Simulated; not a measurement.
# C₂H₆FY: a few dozen steps of dynamics

What does C₂H₆FY do in its first 20 fs at constant energy, with the temperature set to 700 K?

The runs use an electronic-structure code, Gaussian basis; revPBE/def2-SVP with D3(BJ) dispersion.

1 further run of the same task is left out (for a known fault of the program).

### 1 The geometry

The structure was relaxed beforehand with PBE0-D4 in a triple-zeta def2 set. Y takes the def2 core potential; no spin-orbit term is included.

10 atoms, charge 0, spin multiplicity 1.

Atoms are counted from 1 here; the program's logs count them from 0.

Bond lengths: C1–Y2 2.345 Å, C1–H5 1.099 Å, C1–H6 1.100 Å, C1–H7 1.097 Å, Y2–C3 2.344 Å, Y2–F4 1.988 Å, C3–H8 1.097 Å, C3–H9 1.099 Å, C3–H10 1.100 Å. Angles: Y2–C1–H5 109.5°, Y2–C1–H6 112.8°, Y2–C1–H7 115.1°, H5–C1–H6 105.6°, H5–C1–H7 106.3°, H6–C1–H7 106.9°, C1–Y2–C3 109.7°, C1–Y2–F4 114.3°, C3–Y2–F4 114.6°, Y2–C3–H8 114.3°, Y2–C3–H9 109.8°, Y2–C3–H10 113.2°, H8–C3–H9 106.8°, H8–C3–H10 106.4°, H9–C3–H10 105.8°.

### 2 Dynamics

Input file in.yaml:

```yaml
crystal:
  periodic: [false, false, false]
  atoms:
    - {symbol: C, position_ang: [-1.138500, 1.503622, 0.453903]}
    - {symbol: Y, position_ang: [-0.456644, -0.223980, -0.977523]}
    - {symbol: C, position_ang: [1.535307, -1.170814, -0.183100]}
    - {symbol: F, position_ang: [-1.884197, -1.538184, -1.410098]}
    - {symbol: H, position_ang: [-1.088484, 1.157687, 1.496231]}
    - {symbol: H, position_ang: [-0.482050, 2.384337, 0.401825]}
    - {symbol: H, position_ang: [-2.163745, 1.860211, 0.296336]}
    - {symbol: H, position_ang: [1.559884, -2.266425, -0.220598]}
    - {symbol: H, position_ang: [1.690600, -0.884939, 0.866860]}
    - {symbol: H, position_ang: [2.427830, -0.821524, -0.723845]}
basis:
  gaussian: {orbitals: def2-SVP}
hamiltonian: {xc: {name: revPBE}, dispersion: d3bj}
md: {timestep: 1 fs, n_steps: 20, ensemble: nve, temperature: 700, initial_velocities: maxwell_boltzmann, seed: 790}
```

Started as:

```console
> dft run in.yaml --threads 4 --pin off --events-out ev --progress --plain --max-ram 10444MiB
```

The log of the run:

```text
Functional definition: revPBE
  name "revPBE"
  cite "Zhang & Yang, Phys. Rev. Lett. 80, 890 (1998) doi:10.1103/PhysRevLett.80.890"
  cite "Perdew, Burke & Ernzerhof, Phys. Rev. Lett. 77, 3865 (1996) doi:10.1103/PhysRevLett.77.3865"
  parameter kappa = 1.245
  parameter beta = 0.06672455060314922
  exchange = pbe_x(kappa = kappa, mu = beta*pi^2/3)
  correlation = pbe_c(beta = beta)
1101 factors; their error is unknown
mean field evaluation 1: about -5909.6903 eV, gradient 8.9e1 eV
mean field evaluation 2: about -5797.4022 eV, gradient 2.1e2 eV
mean field evaluation 4: about -5927.1628 eV, gradient 3.0e1 eV
mean field evaluation 8: about -5928.9279 eV, gradient 7.0e-2 eV
mean field evaluation 16: about -5928.8906 eV, gradient 9.5e-5 eV
mean field -5928.89061999 eV, -217.8827115383 hartree, gradient 8.4e-6 eV, S^2 0.000000; 0 other end points of the search recorded, 0 dependent functions left out
the calculation of the forces begins
reference -5928.89070757 eV, -217.8827147569 hartree; 19, 19 occupied and 84, 84 virtual orbitals, 1101 factors
md step     0: t =     0.00 fs  T =   700.0 K  F+E_penalty+E_count = -5929.25633330 eV  E_kin = 0.723856 eV  conserved = -5928.53247730 eV  (28 SCF iters)
these checks for a lower state are left out or cut short: starts, cluster_reference, orbital_swaps, neighbouring_geometries, increment
1101 factors; their error is unknown
mean field -5928.81174339 eV, -217.8798128768 hartree, gradient 1.3e-5 eV, S^2 0.000000; 0 other end points of the search recorded, 0 dependent functions left out
the calculation of the forces begins
reference -5928.81183108 eV, -217.8798160990 hartree; 19, 19 occupied and 84, 84 virtual orbitals, 1101 factors
md step     1: t =     1.00 fs  T =   632.3 K  F+E_penalty+E_count = -5929.17766326 eV  E_kin = 0.653818 eV  conserved = -5928.52384484 eV  (29 SCF iters, 3 dispersion substeps)
these checks for a lower state are left out or cut short: starts, cluster_reference, orbital_swaps, neighbouring_geometries, increment
1101 factors; their error is unknown
mean field evaluation 32: about -5928.6722 eV, gradient 1.4e-5 eV
mean field -5928.67224446 eV, -217.8746863857 hartree, gradient 1.4e-5 eV, S^2 0.000000; 0 other end points of the search recorded, 0 dependent functions left out
the calculation of the forces begins
reference -5928.67233236 eV, -217.8746896158 hartree; 19, 19 occupied and 84, 84 virtual orbitals, 1101 factors
md step     2: t =     2.00 fs  T =   506.2 K  F+E_penalty+E_count = -5929.03831843 eV  E_kin = 0.523482 eV  conserved = -5928.51483640 eV  (31 SCF iters, 3 dispersion substeps)
these checks for a lower state are left out or cut short: starts, cluster_reference, orbital_swaps, neighbouring_geometries, increment
1101 factors; their error is unknown
mean field -5928.60072479 eV, -217.8720580860 hartree, gradient 1.4e-5 eV, S^2 0.000000; 0 other end points of the search recorded, 0 dependent functions left out
the calculation of the forces begins
reference -5928.60081292 eV, -217.8720613249 hartree; 19, 19 occupied and 84, 84 virtual orbitals, 1101 factors
md step     3: t =     3.00 fs  T =   436.4 K  F+E_penalty+E_count = -5928.96689132 eV  E_kin = 0.451247 eV  conserved = -5928.51564449 eV  (31 SCF iters, 3 dispersion substeps)
these checks for a lower state are left out or cut short: starts, cluster_reference, orbital_swaps, neighbouring_geometries, increment
1101 factors; their error is unknown
mean field -5928.59405531 eV, -217.8718129871 hartree, gradient 1.5e-5 eV, S^2 0.000000; 0 other end points of the search recorded, 0 dependent functions left out
the calculation of the forces begins
reference -5928.59414365 eV, -217.8718162336 hartree; 19, 19 occupied and 84, 84 virtual orbitals, 1101 factors
md step     4: t =     4.00 fs  T =   426.3 K  F+E_penalty+E_count = -5928.96018536 eV  E_kin = 0.440810 eV  conserved = -5928.51937506 eV  (31 SCF iters, 3 dispersion substeps)
these checks for a lower state are left out or cut short: starts, cluster_reference, orbital_swaps, neighbouring_geometries, increment
1101 factors; their error is unknown
mean field -5928.59747169 eV, -217.8719385370 hartree, gradient 1.5e-5 eV, S^2 0.000000; 0 other end points of the search recorded, 0 dependent functions left out
the calculation of the forces begins
reference -5928.59756018 eV, -217.8719417888 hartree; 19, 19 occupied and 84, 84 virtual orbitals, 1101 factors
md step     5: t =     5.00 fs  T =   428.7 K  F+E_penalty+E_count = -5928.96355513 eV  E_kin = 0.443342 eV  conserved = -5928.52021350 eV  (31 SCF iters, 3 dispersion substeps)
these checks for a lower state are left out or cut short: starts, cluster_reference, orbital_swaps, neighbouring_geometries, increment
1101 factors; their error is unknown
mean field -5928.59033825 eV, -217.8716763880 hartree, gradient 1.5e-5 eV, S^2 0.000000; 0 other end points of the search recorded, 0 dependent functions left out
the calculation of the forces begins
reference -5928.59042683 eV, -217.8716796430 hartree; 19, 19 occupied and 84, 84 virtual orbitals, 1101 factors
md step     6: t =     6.00 fs  T =   421.7 K  F+E_penalty+E_count = -5928.95665409 eV  E_kin = 0.436027 eV  conserved = -5928.52062750 eV  (31 SCF iters, 3 dispersion substeps)
these checks for a lower state are left out or cut short: starts, cluster_reference, orbital_swaps, neighbouring_geometries, increment
1101 factors; their error is unknown
mean field evaluation 64: about -5928.5647 eV, gradient 4.9e-5 eV
mean field -5928.56473167 eV, -217.8707353634 hartree, gradient 1.5e-5 eV, S^2 0.000000; 0 other end points of the search recorded, 0 dependent functions left out
the calculation of the forces begins
reference -5928.56482029 eV, -217.8707386202 hartree; 19, 19 occupied and 84, 84 virtual orbitals, 1101 factors
md step     7: t =     7.00 fs  T =   396.6 K  F+E_penalty+E_count = -5928.93166218 eV  E_kin = 0.410144 eV  conserved = -5928.52151850 eV  (31 SCF iters, 3 dispersion substeps)
these checks for a lower state are left out or cut short: starts, cluster_reference, orbital_swaps, neighbouring_geometries, increment
1101 factors; their error is unknown
mean field -5928.51762323 eV, -217.8690041601 hartree, gradient 1.4e-5 eV, S^2 0.000000; 0 other end points of the search recorded, 0 dependent functions left out
the calculation of the forces begins
reference -5928.51771186 eV, -217.8690074173 hartree; 19, 19 occupied and 84, 84 virtual orbitals, 1101 factors
md step     8: t =     8.00 fs  T =   354.9 K  F+E_penalty+E_count = -5928.88540935 eV  E_kin = 0.366970 eV  conserved = -5928.51843973 eV  (30 SCF iters, 3 dispersion substeps)
these checks for a lower state are left out or cut short: starts, cluster_reference, orbital_swaps, neighbouring_geometries, increment
1101 factors; their error is unknown
mean field -5928.50337059 eV, -217.8684803854 hartree, gradient 1.3e-5 eV, S^2 0.000000; 0 other end points of the search recorded, 0 dependent functions left out
the calculation of the forces begins
reference -5928.50345922 eV, -217.8684836422 hartree; 19, 19 occupied and 84, 84 virtual orbitals, 1101 factors
md step     9: t =     9.00 fs  T =   347.1 K  F+E_penalty+E_count = -5928.87208211 eV  E_kin = 0.358893 eV  conserved = -5928.51318940 eV  (31 SCF iters, 3 dispersion substeps)
these checks for a lower state are left out or cut short: starts, cluster_reference, orbital_swaps, neighbouring_geometries, increment
1101 factors; their error is unknown
mean field -5928.58974944 eV, -217.8716547494 hartree, gradient 1.3e-5 eV, S^2 0.000000; 0 other end points of the search recorded, 0 dependent functions left out
the calculation of the forces begins
reference -5928.58983810 eV, -217.8716580075 hartree; 19, 19 occupied and 84, 84 virtual orbitals, 1101 factors
md step    10: t =    10.00 fs  T =   426.0 K  F+E_penalty+E_count = -5928.95935052 eV  E_kin = 0.440526 eV  conserved = -5928.51882451 eV  (31 SCF iters, 3 dispersion substeps)
these checks for a lower state are left out or cut short: starts, cluster_reference, orbital_swaps, neighbouring_geometries, increment
1101 factors; their error is unknown
mean field -5928.69712860 eV, -217.8756008608 hartree, gradient 1.3e-5 eV, S^2 0.000000; 0 other end points of the search recorded, 0 dependent functions left out
the calculation of the forces begins
reference -5928.69721745 eV, -217.8756041258 hartree; 19, 19 occupied and 84, 84 virtual orbitals, 1101 factors
md step    11: t =    11.00 fs  T =   521.2 K  F+E_penalty+E_count = -5929.06748816 eV  E_kin = 0.538955 eV  conserved = -5928.52853342 eV  (31 SCF iters, 3 dispersion substeps)
these checks for a lower state are left out or cut short: starts, cluster_reference, orbital_swaps, neighbouring_geometries, increment
1101 factors; their error is unknown
mean field evaluation 96: about -5928.7075 eV, gradient 2.6e0 eV
mean field -5928.69337145 eV, -217.8754627882 hartree, gradient 1.3e-5 eV, S^2 0.000000; 0 other end points of the search recorded, 0 dependent functions left out
the calculation of the forces begins
reference -5928.69346069 eV, -217.8754660677 hartree; 19, 19 occupied and 84, 84 virtual orbitals, 1101 factors
md step    12: t =    12.00 fs  T =   520.7 K  F+E_penalty+E_count = -5929.06426668 eV  E_kin = 0.538408 eV  conserved = -5928.52585822 eV  (31 SCF iters, 3 dispersion substeps)
these checks for a lower state are left out or cut short: starts, cluster_reference, orbital_swaps, neighbouring_geometries, increment
1101 factors; their error is unknown
mean field -5928.60897222 eV, -217.8723611736 hartree, gradient 1.3e-5 eV, S^2 0.000000; 0 other end points of the search recorded, 0 dependent functions left out
the calculation of the forces begins
reference -5928.60906200 eV, -217.8723644728 hartree; 19, 19 occupied and 84, 84 virtual orbitals, 1101 factors
md step    13: t =    13.00 fs  T =   447.2 K  F+E_penalty+E_count = -5928.98014659 eV  E_kin = 0.462401 eV  conserved = -5928.51774593 eV  (31 SCF iters, 3 dispersion substeps)
these checks for a lower state are left out or cut short: starts, cluster_reference, orbital_swaps, neighbouring_geometries, increment
1101 factors; their error is unknown
mean field -5928.55263647 eV, -217.8702908731 hartree, gradient 1.4e-5 eV, S^2 0.000000; 0 other end points of the search recorded, 0 dependent functions left out
the calculation of the forces begins
reference -5928.55272685 eV, -217.8702941945 hartree; 19, 19 occupied and 84, 84 virtual orbitals, 1101 factors
md step    14: t =    14.00 fs  T =   392.9 K  F+E_penalty+E_count = -5928.92387065 eV  E_kin = 0.406319 eV  conserved = -5928.51755129 eV  (31 SCF iters, 3 dispersion substeps)
these checks for a lower state are left out or cut short: starts, cluster_reference, orbital_swaps, neighbouring_geometries, increment
1101 factors; their error is unknown
mean field -5928.53218039 eV, -217.8695391258 hartree, gradient 1.4e-5 eV, S^2 0.000000; 0 other end points of the search recorded, 0 dependent functions left out
the calculation of the forces begins
reference -5928.53227139 eV, -217.8695424700 hartree; 19, 19 occupied and 84, 84 virtual orbitals, 1101 factors
md step    15: t =    15.00 fs  T =   369.8 K  F+E_penalty+E_count = -5928.90330404 eV  E_kin = 0.382363 eV  conserved = -5928.52094135 eV  (31 SCF iters, 3 dispersion substeps)
these checks for a lower state are left out or cut short: starts, cluster_reference, orbital_swaps, neighbouring_geometries, increment
1101 factors; their error is unknown
mean field evaluation 128: about -5928.5005 eV, gradient 9.2e-4 eV
mean field -5928.50048803 eV, -217.8683744531 hartree, gradient 1.5e-5 eV, S^2 0.000000; 0 other end points of the search recorded, 0 dependent functions left out
the calculation of the forces begins
reference -5928.50057962 eV, -217.8683778190 hartree; 19, 19 occupied and 84, 84 virtual orbitals, 1101 factors
md step    16: t =    16.00 fs  T =   339.6 K  F+E_penalty+E_count = -5928.87141899 eV  E_kin = 0.351199 eV  conserved = -5928.52022033 eV  (31 SCF iters, 3 dispersion substeps)
these checks for a lower state are left out or cut short: starts, cluster_reference, orbital_swaps, neighbouring_geometries, increment
1101 factors; their error is unknown
mean field -5928.46132839 eV, -217.8669353628 hartree, gradient 1.4e-5 eV, S^2 0.000000; 0 other end points of the search recorded, 0 dependent functions left out
the calculation of the forces begins
reference -5928.46142046 eV, -217.8669387465 hartree; 19, 19 occupied and 84, 84 virtual orbitals, 1101 factors
md step    17: t =    17.00 fs  T =   304.0 K  F+E_penalty+E_count = -5928.83221847 eV  E_kin = 0.314333 eV  conserved = -5928.51788570 eV  (30 SCF iters, 3 dispersion substeps)
these checks for a lower state are left out or cut short: starts, cluster_reference, orbital_swaps, neighbouring_geometries, increment
1101 factors; their error is unknown
mean field -5928.44495936 eV, -217.8663338122 hartree, gradient 1.4e-5 eV, S^2 0.000000; 0 other end points of the search recorded, 0 dependent functions left out
the calculation of the forces begins
reference -5928.44505177 eV, -217.8663372082 hartree; 19, 19 occupied and 84, 84 virtual orbitals, 1101 factors
1101 factors; their error is unknown
mean field evaluation 160: about -5928.4450 eV, gradient 1.3e-3 eV
mean field -5928.44495936 eV, -217.8663338122 hartree, gradient 1.5e-5 eV, S^2 0.000000; 1 other end points of the search recorded, 0 dependent functions left out
the calculation of the forces begins
reference -5928.44505177 eV, -217.8663372082 hartree; 19, 19 occupied and 84, 84 virtual orbitals, 1101 factors
md step    18: t =    18.00 fs  T =   288.2 K  F+E_penalty+E_count = -5928.81616038 eV  E_kin = 0.297989 eV  conserved = -5928.51817145 eV  (29 SCF iters, 3 dispersion substeps)
these checks for a lower state are left out or cut short: starts, cluster_reference, orbital_swaps, neighbouring_geometries, increment
1101 factors; their error is unknown
mean field -5928.44926956 eV, -217.8664922091 hartree, gradient 1.4e-5 eV, S^2 0.000000; 0 other end points of the search recorded, 0 dependent functions left out
the calculation of the forces begins
reference -5928.44936213 eV, -217.8664956109 hartree; 19, 19 occupied and 84, 84 virtual orbitals, 1101 factors
md step    19: t =    19.00 fs  T =   290.5 K  F+E_penalty+E_count = -5928.82109578 eV  E_kin = 0.300420 eV  conserved = -5928.52067566 eV  (31 SCF iters, 3 dispersion substeps)
these checks for a lower state are left out or cut short: starts, cluster_reference, orbital_swaps, neighbouring_geometries, increment
1101 factors; their error is unknown
mean field -5928.44511465 eV, -217.8663395188 hartree, gradient 1.3e-5 eV, S^2 0.000000; 0 other end points of the search recorded, 0 dependent functions left out
the calculation of the forces begins
reference -5928.44520719 eV, -217.8663429199 hartree; 19, 19 occupied and 84, 84 virtual orbitals, 1101 factors
1101 factors; their error is unknown
mean field evaluation 192: about -5928.4451 eV, gradient 1.3e-3 eV
mean field -5928.44511465 eV, -217.8663395188 hartree, gradient 1.4e-5 eV, S^2 0.000000; 1 other end points of the search recorded, 0 dependent functions left out
the calculation of the forces begins
reference -5928.44520719 eV, -217.8663429199 hartree; 19, 19 occupied and 84, 84 virtual orbitals, 1101 factors
md step    20: t =    20.00 fs  T =   286.9 K  F+E_penalty+E_count = -5928.81772534 eV  E_kin = 0.296715 eV  conserved = -5928.52101025 eV  (30 SCF iters, 3 dispersion substeps)
Total energy: -5928.81781789 eV, -217.8800361105 hartree
Atom 0 at    -1.218544     1.363170     0.462562 Å, force    -1.631375     0.064562     1.500576 eV/Å
Atom 1 at    -0.422702    -0.203676    -1.006114 Å, force    -0.809011    -0.549143    -0.127493 eV/Å
Atom 2 at     1.442180    -1.230382    -0.137421 Å, force    -1.045187     0.849163     2.100652 eV/Å
Atom 3 at    -1.906331    -1.512137    -1.300724 Å, force     0.084698     0.006218    -0.177417 eV/Å
Atom 4 at    -1.270571     1.257689     1.601786 Å, force     0.522678    -0.205230    -0.850302 eV/Å
Atom 5 at    -0.391126     2.052318     0.245165 Å, force     0.426308     0.937018     0.049327 eV/Å
Atom 6 at    -2.223590     1.893147     0.313751 Å, force     0.892138    -0.306993    -0.468303 eV/Å
Atom 7 at     1.678677    -2.281330    -0.293878 Å, force     0.318886    -0.523610     0.270509 eV/Å
Atom 8 at     1.664116    -0.768879     0.914112 Å, force    -0.080909    -0.987044    -1.312524 eV/Å
Atom 9 at     1.973447    -0.621935    -0.851332 Å, force     1.321775     0.715059    -0.985025 eV/Å
Dipole moment:     0.491358     0.592435    -0.679298 e Å
```

Wall time 26 s (4 threads of Intel Xeon Platinum 8259CL at 2.50GHz, shared host).

### 3 The trajectory

Step by step, with energies from the first frame:

```csv
time (fs),T (K),potential (meV),conserved (meV),C3–H10 (Å)
0.0,700,0.0,0.00,1.100
1.0,632,78.7,8.63,1.156
2.0,506,218.0,17.64,1.202
3.0,436,289.4,16.83,1.227
4.0,426,296.1,13.10,1.230
5.0,429,292.8,12.26,1.210
6.0,422,299.7,11.85,1.171
7.0,397,324.7,10.96,1.121
8.0,355,370.9,14.04,1.073
9.0,347,384.3,19.29,1.045
10.0,426,297.0,13.65,1.050
11.0,521,188.8,3.94,1.085
12.0,521,192.1,6.62,1.136
13.0,447,276.2,14.73,1.186
14.0,393,332.5,14.93,1.224
15.0,370,353.0,11.54,1.244
16.0,340,384.9,12.26,1.241
17.0,304,424.1,14.59,1.218
18.0,288,440.2,14.31,1.177
19.0,291,435.2,11.80,1.126
20.0,287,438.6,11.47,1.078
```

Positions (Å) and forces (eV/Å) at 20.0 fs:

```xyz
10

C    -1.219    1.363    0.463   -1.631    0.065    1.501
Y    -0.423   -0.204   -1.006   -0.809   -0.549   -0.127
C     1.442   -1.230   -0.137   -1.045    0.849    2.101
F    -1.906   -1.512   -1.301    0.085    0.006   -0.177
H    -1.271    1.258    1.602    0.523   -0.205   -0.850
H    -0.391    2.052    0.245    0.426    0.937    0.049
H    -2.224    1.893    0.314    0.892   -0.307   -0.468
H     1.679   -2.281   -0.294    0.319   -0.524    0.271
H     1.664   -0.769    0.914   -0.081   -0.987   -1.313
H     1.973   -0.622   -0.851    1.322    0.715   -0.985
```

### 4 Outcome

| quantity | value |
| --- | --- |
| length | 20 steps of 1.0 fs |
| temperature, first and last frame | 700, 287 K |
| temperature, second half | mean 381 K, from 287 to 521 K |
| swing of the potential | 440 meV |
| largest change of the conserved energy | 19.29 meV |
| range of C3–H10 | 1.045 to 1.244 Å |

In words: From 700 K at the start the temperature swings between 287 and 700 K: with 10 atoms it has no steady value yet; starting near a minimum, about half of the kinetic energy flows into the potential. The conserved energy moves by 19.29 meV, 4.4 % of the potential's swing. C3–H10 swings most, by 0.20 Å; no bond breaks. A run of 20 fs gives no averages.
